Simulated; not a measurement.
# SnPt3 (100): surface energy and levels, part 2 of 4

This session takes SnPt3 and sets out to find the bulk's equilibrium cell, then compute energy, relaxation and work function or band edges of the (100) face.

DFT PBE, scalar-relativistic, plane waves, PAW. Earlier steps stand in the parts before.

### 4 Full relaxation

input.yaml

```yaml
crystal:
  lattice:
    - [4.06241112, 0.0, 0.0]
    - [0.0, 4.06241112, 0.0]
    - [0.0, 0.0, 4.06241112]
  atoms:
    - { symbol: Sn, position: [0.0, 0.0, 0.0] }
    - { symbol: Pt, position: [0.0, 0.5, 0.5] }
    - { symbol: Pt, position: [0.5, 0.0, 0.5] }
    - { symbol: Pt, position: [0.5, 0.5, 0.0] }
basis:
  ecutwfc: 420
kpoints:
  mp_grid: { grid: [10, 10, 10] }
hamiltonian:
  xc: pbe
scf:
  occupations: { method: gaussian, width: 0.1 }
output:
  forces: true
  stress: true
  eigenvalues: true
relax:
  adjacent_minimum: "off"
  f_tol: 0.005
  max_steps: 80
  cell: { stress_tol: 0.05 }
```

Launch:

```
$ dft run input.yaml --threads 4 --pin off --max-ram 10240MiB --backend cpu --events-out ev --progress --plain --runs-dir out
```

The program printed (excerpt; [...] marks lines left out):

```text
Warning: RAYON_NUM_THREADS=4 ignored (pool sized by the plan → 4); use --threads N
[...]
Pseudopotentials: kind: paw
Pseudopotential: Sn, paw, valence charge 14, recommended cutoff 420 eV (normal), Sn.paw
Pseudopotential: Pt, paw, valence charge 18, recommended cutoff 420 eV (normal), Pt.paw
Functional definition: PBE
[...]
Crystal: 4 atoms, lattice volume = 67.043 Å³
[...]
  cell:  # Å, volume = 66.9529 Å³
    - [4.060595949892836, -8.024708101613482e-36, 1.6049416203226965e-35]
    - [-8.024708101613482e-36, 4.060595949892836, 0.0]
    - [3.209883240645393e-35, 0.0, 4.060595949892836]
  atoms:
    - { symbol: Sn, position: [-5.367270197976445e-47, -1.2126886639779419e-47, -4.2668675214038695e-48] }
    - { symbol: Pt, position: [-8.421480686793995e-47, 0.5, 0.5] }
    - { symbol: Pt, position: [0.5, 2.2457905476549674e-48, 0.5] }
    - { symbol: Pt, position: [0.5, 0.5, 8.308957292499113e-48] }
```

Run time: 9.7 s. Hardware: 4 threads of Intel Xeon Platinum 8488C (Sapphire Rapids), shared host; peak memory 0.54 GiB.

Step by step:

| step | energy from step 1 (eV/cell) | largest force component (eV/Å) | pressure (GPa) | volume (Å³) |
| --- | --- | --- | --- | --- |
| 1 | 0.0000 | 0.0000 | -0.27 | 67.04 |
| 2 | 0.0002 | 0.0000 | 0.66 | 66.73 |
| 3 | -0.0001 | 0.0000 | 0.00 | 66.95 |
| 4 | -0.0001 | 0.0000 | 0.00 | 66.95 |

Step 1 is the start. Step 4 repeats the geometry before it on a plane-wave basis chosen anew for that cell, so its energy need not be comparable with the rows above. Step 2 was tried and not accepted.

|  | before | after | change |
| --- | --- | --- | --- |
| a (Å) | 4.062 | 4.061 | 0.0 % |
| b (Å) | 4.062 | 4.061 | 0.0 % |
| c (Å) | 4.062 | 4.061 | 0.0 % |
| volume (Å³/atom) | 16.76 | 16.74 | -0.1 % |
| shortest distance (Å) | 2.873 | 2.871 | 0.0 % |
| space group (0.01 Å) | Pm-3m | Pm-3m | same |

The run keeps the 48 symmetry operations of the start, so it could not have lowered the symmetry.

### 5 The bulk in the cell of the plane

input.yaml

```yaml
crystal:
  lattice:
    - [4.0605959499, 0.0, 0.0]
    - [0.0, 4.0605959499, 0.0]
    - [0.0, 0.0, 4.0605959499]
  atoms:
    - { symbol: Sn, position: [0.0, 0.0, 0.0] }
    - { symbol: Pt, position: [0.5, 0.5, 0.0] }
    - { symbol: Pt, position: [0.0, 0.5, 0.5] }
    - { symbol: Pt, position: [0.5, 0.0, 0.5] }
basis:
  ecutwfc: 420
kpoints:
  mp_grid: { grid: [9, 9, 9] }
hamiltonian:
  xc: pbe
scf:
  occupations: { method: gaussian, width: 0.1 }
output:
  forces: true
  stress: true
  eigenvalues: true
```

Launch:

```
$ dft run input.yaml --threads 4 --pin off --max-ram 10240MiB --backend cpu --events-out ev --progress --plain --runs-dir out
```

The program printed (excerpt; [...] marks lines left out):

```text
[...]
SCF converged after 6 iterations
Free energy (F): -43594.735081 eV
[...]
E sigma→0 (E₀):  -43594.732297 eV
Entropy (-TS):   -0.005568 eV (-1.392 meV/atom)
Fermi energy:    20.502012 eV
[...]
--- Forces (eV/Å), atoms counted from 1 ---
  atom   1  Sn     0.00000000     0.00000000     0.00000000
  atom   2  Pt     0.00000000     0.00000000    -0.00000000
  atom   3  Pt     0.00000000    -0.00000000     0.00000000
  atom   4  Pt     0.00000000    -0.00000000     0.00000000
[...]
--- Stress (GPa, compression-positive) ---
        0.036100       0.000000      -0.000000
        0.000000       0.036100       0.000000
        0.000000       0.000000       0.036100
  P = ⅓ Tr σ = 0.0361 GPa (0.361 kbar)
--- Band table (eV; the first three rows and the last of 35) ---
[...]
```

Wall time 1.1 s (4 threads of Intel Xeon Platinum 8488C (Sapphire Rapids), shared host); peak memory 0.47 GiB.

### 6 Changing settings: symmetry.detect false, ecutrho_ratio 12

Edit input.yaml of step 5 so:

```diff
@@ -10,4 +10,6 @@
     - { symbol: Pt, position: [0.5, 0.0, 0.5] }
+  symmetry: { detect: false }
 basis:
   ecutwfc: 420
+  ecutrho_ratio: 12
 kpoints:
@@ -20,3 +22,3 @@
   forces: true
+  eigenvalues: true
   stress: true
-  eigenvalues: true
```

Launch:

```
$ dft run input.yaml --threads 4 --pin off --max-ram 10240MiB --backend cpu --events-out ev --progress --plain --runs-dir out
```

The program printed (excerpt; [...] marks lines left out):

```text
Warning: RAYON_NUM_THREADS=4 ignored (pool sized by the plan → 4); use --threads N
[...]
Pseudopotentials: kind: paw
Pseudopotential: Sn, paw, valence charge 14, recommended cutoff 420 eV (normal), Sn.paw
Pseudopotential: Pt, paw, valence charge 18, recommended cutoff 420 eV (normal), Pt.paw
Functional definition: PBE
[...]
Crystal: 4 atoms, lattice volume = 66.953 Å³
[...]
--- Forces (eV/Å), atoms counted from 1 ---
  atom   1  Sn    -0.00000004    -0.00000002    -0.00000001
  atom   2  Pt     0.00000001     0.00000001    -0.00000000
  atom   3  Pt     0.00000001     0.00000000     0.00000001
  atom   4  Pt     0.00000001     0.00000000     0.00000001
[...]
--- Stress (GPa, compression-positive) ---
        0.036078      -0.000000       0.000000
       -0.000000       0.036078       0.000000
        0.000000       0.000000       0.036079
  P = ⅓ Tr σ = 0.0361 GPa (0.361 kbar)
--- Band table (eV; the first three rows and the last of 365) ---
[...]
```

Wall time 18 s (4 threads of Intel Xeon Platinum 8488C (Sapphire Rapids), shared host); peak memory 1 GiB.

```
    run     ending  energy change  pressure (GPa)  gap (eV)  force (eV/Å)  cycles   time
 step 5  converged              0             0.0      0.00          0.00       6  1.1 s
variant  converged   0.0 meV/atom             0.0      0.00          0.00       6   18 s
```

Changing the use of symmetry and numerical grids leaves the energy as it was (0.0 meV/atom). Cost: 18 s against 1.1 s.

Bulk reference and slab share their plane, in-plane mesh and smearing. Its energy with the smearing taken to zero: -10898.6831 eV/atom.

### 7 Cutting the (100) slab

Miller indices refer to the conventional cell of the relaxed bulk, Pm-3m (No. 221): a = 4.061 Å, b = 4.061 Å, c = 4.061 Å, α = 90.00°, β = 90.00°, γ = 90.00°.

The slab is a (100) slab, 10.2 Å thick as cut, with 15 Å of vacuum; its outer planes are SnPt (top) and Pt (bottom).

The slab as cut. Layers, bottom to top:

```
plane  atoms per cell  height over the lowest (Å)
    1             Pt2                        0.00
    2            SnPt                        2.03
    3             Pt2                        4.06
    4            SnPt                        6.09
    5             Pt2                        8.12
    6            SnPt                       10.15
```

(Continued in part 3 of 4.)
